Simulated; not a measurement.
# HBr₂ (doublet): one geometry, many settings at distance Br1–H2 along a hydrogen transfer = 1.538 Å

Aim: run HBr₂ (doublet) at one geometry under a spread of methods and options, and see what each costs and gives.

Program: an electronic-structure code, Gaussian basis. Level of theory: the settings change from run to run. These are calculated values, not measurements.

17 further runs of the same task are left out: 1 for a mislabelled method, 15 that didn't finish, 1 set aside as unsound or not needed.

**1. The geometry**

The geometry derives from fragments relaxed apart (PBE0/def2-TZVP) and kept rigid, so it is no stationary point. A hydrogen atom is moved between rigid fragments. No spin-orbit coupling is included. The filled d shell of Br may be among the frozen orbitals whatever the setting's name suggests; the logs give the count.

3 atoms, charge 0, spin multiplicity 2.

Atoms are counted from 1 here; the program's logs count them from 0.

Bond lengths: Br1–H2 1.538 Å.

**2. HF/cc-pVDZ**

Input file in.yaml:

```yaml
crystal:
  periodic: [false, false, false]
  atoms:
    - {symbol: Br, position_ang: [0.000000, 0.000000, -1.769333]}
    - {symbol: H, position_ang: [0.000000, 0.000000, -0.231333]}
    - {symbol: Br, position_ang: [0.000000, 0.000000, 2.000667]}
basis:
  gaussian: {orbitals: cc-pVDZ, fitting: {mean_field: def2-universal-jkfit}}
magnetization: {spin_polarized: false, initial_magnetization: 1}
hamiltonian: {xc: hf}
output: {orbitals: {seedname: orbitals}}
```

Run with:

```sh
$ dft run in.yaml --threads 1 --pin off --events-out ev --progress --plain --max-ram 2393MiB
```

Log:

```text
Functional definition: HF
  name "HF"
  cite "Fock, Z. Phys. 61, 126 (1930) doi:10.1007/BF01340294"
  parent pbe
  exchange = exact_x
  correlation = 0
550 factors; integrals over basis functions are off by at most 2.5e-1 eV
mean field evaluation 1: about -140010.3860 eV, gradient 1.0e1 eV
mean field evaluation 2: about -140011.1401 eV, gradient 3.7e0 eV
mean field evaluation 4: about -140011.2233 eV, gradient 2.8e-1 eV
mean field evaluation 8: about -140011.2338 eV, gradient 2.8e-1 eV
mean field evaluation 16: about -140011.3524 eV, gradient 1.1e-5 eV
mean field evaluation 32: about -140011.2952 eV, gradient 1.4e-1 eV
mean field evaluation 64: about -140011.2238 eV, gradient 2.7e-6 eV
mean field -140011.35235711 eV, -5145.3222960205 hartree, gradient 9.2e-7 eV, S^2 0.750000; 3 other end points of the search recorded, 0 dependent functions left out
reference -140011.35235711 eV, -5145.3222960205 hartree; 36, 35 occupied and 23, 24 virtual orbitals, 550 factors
Total energy: -140011.35235711 eV, -5145.3222960205 hartree
```

Run time: 3.2 s. Hardware: 1 thread of Arm Neoverse V1, shared host.

**3. HF/cc-pVDZ**

in.yaml, as its differences from that of step 2:

```diff
@@ -7,3 +7,3 @@
 basis:
-  gaussian: {orbitals: cc-pVDZ, fitting: {mean_field: def2-universal-jkfit}}
+  gaussian: {orbitals: cc-pVDZ}
 magnetization: {spin_polarized: false, initial_magnetization: 1}
```

Same command.

Log:

```text
Functional definition: HF
  name "HF"
  cite "Fock, Z. Phys. 61, 126 (1930) doi:10.1007/BF01340294"
  parent pbe
  exchange = exact_x
  correlation = 0
674 factors; integrals over basis functions are off by at most 1.3e-3 eV
mean field evaluation 1: about -140010.3756 eV, gradient 1.0e1 eV
mean field evaluation 2: about -140010.3850 eV, gradient 1.0e1 eV
mean field evaluation 4: about -140011.2153 eV, gradient 1.2e0 eV
mean field evaluation 8: about -140011.2257 eV, gradient 2.0e-2 eV
mean field evaluation 16: about -140011.2257 eV, gradient 3.3e-4 eV
mean field evaluation 32: about -140011.3543 eV, gradient 5.9e-6 eV
mean field evaluation 64: about -140011.2978 eV, gradient 1.4e-1 eV
mean field evaluation 96: about -140011.2257 eV, gradient 1.9e-2 eV
mean field -140011.35427767 eV, -5145.3223665997 hartree, gradient 2.5e-6 eV, S^2 0.750000; 3 other end points of the search recorded, 0 dependent functions left out
reference -140011.35427767 eV, -5145.3223665997 hartree; 36, 35 occupied and 23, 24 virtual orbitals, 674 factors
Total energy: -140011.35427767 eV, -5145.3223665997 hartree
```

Wall time 4 s (1 thread of Arm Neoverse V1, shared host).

**4. CASSCF(1,2)/cc-pVDZ**

in.yaml, as its differences from that of step 3:

```diff
@@ -9,3 +9,4 @@
 magnetization: {spin_polarized: false, initial_magnetization: 1}
-hamiltonian: {xc: hf}
-output: {orbitals: {seedname: orbitals}}
+hamiltonian: {pseudopotentials: {relativity: scalar}}
+correlation: {active_space: {window: {electrons: 1, orbitals: 2}, states: [{multiplicity: 2, weights: [1, 1]}]}}
+output: {forces: true}
```

The command is unchanged.

Log, cut to the lines that bear on the results:

```text
Functional definition: HF
  name "HF"
  cite "Fock, Z. Phys. 61, 126 (1930) doi:10.1007/BF01340294"
  parent pbe
[...]
1101 factors; integrals over basis functions are off by at most 1.3e-7 eV
[...]
mean field -141353.24620312 eV, -5194.6359852930 hartree, gradient 1.1e-6 eV, S^2 0.750000; 11 other end points of the search recorded, 0 dependent functions left out
reference -141353.24620312 eV, -5194.6359852930 hartree; 36, 35 occupied and 23, 24 virtual orbitals, 1101 factors
state -141352.64646102 eV, -5194.6139451773 hartree
state -141342.89463050 eV, -5194.2555720158 hartree
[...]
Total energy: -141347.77054576 eV, -5194.4347585966 hartree
Relativity: scalar
Atom 0 at     0.000000     0.000000    -1.769333 Å, force    -0.000000     0.000000    -1.878995 eV/Å
Atom 1 at     0.000000     0.000000    -0.231333 Å, force     0.000000    -0.000000     1.924959 eV/Å
Atom 2 at     0.000000     0.000000     2.000667 Å, force    -0.000000    -0.000000    -0.045964 eV/Å
Dipole moment:    -0.000000     0.000000     0.911245 e Å
```

It took 16 s on 1 thread of Arm Neoverse V1, shared host.

From the report: 2 determinants; active occupations (of the averaged states) 0.50, 0.50.

**5. NEVPT2(7,5)/cc-pVDZ**

Input file in.yaml:

```yaml
crystal:
  periodic: [false, false, false]
  atoms:
    - {symbol: Br, position_ang: [0.000000, 0.000000, -1.769333]}
    - {symbol: H, position_ang: [0.000000, 0.000000, -0.231333]}
    - {symbol: Br, position_ang: [0.000000, 0.000000, 2.000667]}
basis:
  gaussian: {orbitals: cc-pVDZ}
magnetization: {spin_polarized: false, initial_magnetization: 1}
correlation: {method: sc_nevpt2, electrons: outside_noble_gas, active_space: {window: {electrons: 7, orbitals: 5}}}
accuracy: high
```

The command is unchanged.

Log, cut to the lines that bear on the results:

```text
Functional definition: HF
  name "HF"
  cite "Fock, Z. Phys. 61, 126 (1930) doi:10.1007/BF01340294"
  parent pbe
[...]
1056 factors; integrals over basis functions are off by at most 4.7e-9 eV
[...]
mean field -140011.35433598 eV, -5145.3223687429 hartree, gradient 6.0e-9 eV, S^2 0.750000; 11 other end points of the search recorded, 0 dependent functions left out
reference -140011.35433598 eV, -5145.3223687429 hartree; 36, 35 occupied and 23, 24 virtual orbitals, 1056 factors
state -140011.88856490 eV, -5145.3420012935 hartree
state -140011.88856490 eV, -5145.3420012935 hartree; corrected -140017.47574408 eV, -5145.5473263413 hartree
Total energy: -140017.47574408 eV, -5145.5473263413 hartree
```

Wall time 51 s (1 thread of Arm Neoverse V1, shared host).

From the report: 50 determinants; active occupations 2.00, 2.00, 1.97, 1.00, 0.04.

**6. BCCD on UHF/cc-pVDZ**

Input file in.yaml:

```yaml
crystal:
  periodic: [false, false, false]
  atoms:
    - {symbol: Br, position_ang: [0.000000, 0.000000, -1.769333]}
    - {symbol: H, position_ang: [0.000000, 0.000000, -0.231333]}
    - {symbol: Br, position_ang: [0.000000, 0.000000, 2.000667]}
basis:
  gaussian: {orbitals: cc-pVDZ, fitting: {mean_field: def2-universal-jkfit}}
magnetization: {spin_polarized: true, initial_magnetization: 1}
correlation: {method: bccd, electrons: outside_noble_gas}
output: {forces: true}
```

Same command.

Log, cut to the lines that bear on the results:

```text
Functional definition: HF
  name "HF"
  cite "Fock, Z. Phys. 61, 126 (1930) doi:10.1007/BF01340294"
  parent pbe
[...]
550 factors; integrals over basis functions are off by at most 2.5e-1 eV
[...]
mean field -140011.44888085 eV, -5145.3258432025 hartree, gradient 1.0e-6 eV, S^2 0.756018; 9 other end points of the search recorded, 0 dependent functions left out
determinant -140011.44888085 eV, -5145.3258432025 hartree, with singles and doubles -140018.30498750 eV, -5145.5778004747 hartree
determinant -140011.32944995 eV, -5145.3214541978 hartree, with singles and doubles -140018.22367951 eV, -5145.5748124614 hartree
determinant -140011.44888085 eV, -5145.3258432025 hartree, with singles and doubles -140018.30499140 eV, -5145.5778006181 hartree
determinant -140011.32944995 eV, -5145.3214541978 hartree, with singles and doubles -140018.22372615 eV, -5145.5748141751 hartree
28 core orbitals not correlated: weight in the atoms' cores, before any rotation towards them, 1.000 or more for the frozen orbitals, at most 0.000 for the correlated occupied ones
reference -140011.44888085 eV, -5145.3258432025 hartree; 8, 7 occupied and 23, 24 virtual orbitals, 550 factors
second order -6.07462742 eV of doubles, -0.00000000 eV of singles
cycle   1  -6.85364319 eV  change    2.5e-3 eV  update   1.6e-3
[...]
cycle  12  -6.85329508 eV  change    3.2e-8 eV  update   4.4e-8
[...]
Total energy: -140018.30217593 eV, -5145.5776971515 hartree
Atom 0 at     0.000000     0.000000    -1.769333 Å, force    -0.000000     0.000000     1.870718 eV/Å
Atom 1 at     0.000000     0.000000    -0.231333 Å, force     0.000000    -0.000000    -2.409727 eV/Å
Atom 2 at     0.000000     0.000000     2.000667 Å, force    -0.000000    -0.000000     0.539009 eV/Å
Dipole moment:     0.000000    -0.000000     0.458791 e Å
```

Wall time 41 s (1 thread of Arm Neoverse V1, shared host).

From the report: ⟨S²⟩ of the determinant 0.756 (pure doublet: 0.75); correlation -6.8533 eV; largest double amplitude 0.07.

**7. CCSD(T) on UHF/cc-pVDZ**

Input file in.yaml:

```yaml
crystal:
  periodic: [false, false, false]
  atoms:
    - {symbol: Br, position_ang: [0.000000, 0.000000, -1.769333]}
    - {symbol: H, position_ang: [0.000000, 0.000000, -0.231333]}
    - {symbol: Br, position_ang: [0.000000, 0.000000, 2.000667]}
basis:
  gaussian: {orbitals: cc-pVDZ}
magnetization: {spin_polarized: true, initial_magnetization: 1}
hamiltonian: {pseudopotentials: {relativity: scalar}}
correlation: {method: ccsd_t, electrons: valence, diis_vectors: 4}
```

The command is unchanged.

Log, cut to the lines that bear on the results:

```text
Functional definition: HF
  name "HF"
  cite "Fock, Z. Phys. 61, 126 (1930) doi:10.1007/BF01340294"
  parent pbe
[...]
674 factors; integrals over basis functions are off by at most 1.3e-3 eV
[...]
mean field -141353.34197863 eV, -5194.6395049783 hartree, gradient 3.0e-6 eV, S^2 0.755857; 12 other end points of the search recorded, 0 dependent functions left out
determinant -141353.34197863 eV, -5194.6395049783 hartree, with singles and doubles -141360.78830521 eV, -5194.9131524327 hartree
determinant -141353.21921596 eV, -5194.6349935335 hartree, with singles and doubles -141360.70272556 eV, -5194.9100074385 hartree
determinant -141350.74976987 eV, -5194.5442430632 hartree, with singles and doubles -141358.26927926 eV, -5194.8205799365 hartree
determinant -141353.34197863 eV, -5194.6395049783 hartree, with singles and doubles -141360.78826218 eV, -5194.9131508513 hartree
determinant -141353.21921596 eV, -5194.6349935335 hartree, with singles and doubles -141360.70268723 eV, -5194.9100060301 hartree
18 core orbitals not correlated: weight in the atoms' cores, before any rotation towards them, 1.000 or more for the frozen orbitals, at most 0.000 for the correlated occupied ones
reference -141353.34197863 eV, -5194.6395049783 hartree; 18, 17 occupied and 23, 24 virtual orbitals, 674 factors
second order -6.75174829 eV of doubles, -0.00000000 eV of singles
cycle   1  -7.44627723 eV  change    6.3e-6 eV  update   2.4e-6
perturbative correction -0.11319497 eV, -0.0041598385 hartree
Total energy: -141360.90145084 eV, -5194.9173104578 hartree
Relativity: scalar
```

Wall time 36 s (1 thread of Arm Neoverse V1, shared host).

From the report: ⟨S²⟩ of the determinant 0.756 (pure doublet: 0.75); correlation -7.5595 eV; T1 0.004; largest double amplitude 0.07.

**8. All runs side by side**

Where basis and cores are those of an earlier UCCSDT(Q)/cc-pVDZ run (-140018.4252 eV), and the state is the same kind, the miss against it is given.

```csv
level,correlated,functions,energy (eV),from UCCSDT(Q) (meV),time
HF/cc-pVDZ,,59,-140011.3524,7072.8,3.2 s
HF/cc-pVDZ,,59,-140011.3543,7070.9,4 s
"CASSCF(1,2)/cc-pVDZ (mean of several states, relativity set)",,59,-141347.7705,,16 s
"NEVPT2(7,5)/cc-pVDZ",outside noble gas,59,-140017.4757,949.4,51 s
BCCD on UHF/cc-pVDZ,outside noble gas,59,-140018.3022,123.0,41 s
CCSD(T) on UHF/cc-pVDZ (relativity set),valence,59,-141360.9015,,36 s
```

**9. Outcome**

| quantity | value |
| --- | --- |
| runs | 6 |
| quickest | HF/cc-pVDZ, 3.2 s |
| slowest | NEVPT2(7,5)/cc-pVDZ, 51 s |

In words: Total energies in different bases, with other cores or another treatment of relativity can't be set against each other. NEVPT2(7,5)/cc-pVDZ took 16 times as long as HF/cc-pVDZ; the jobs differ in more than the method. Among the correlated runs with a miss given, it spans +123 to +949 meV. Hartree-Fock, CASSCF and CASCI lack dynamic correlation by design.
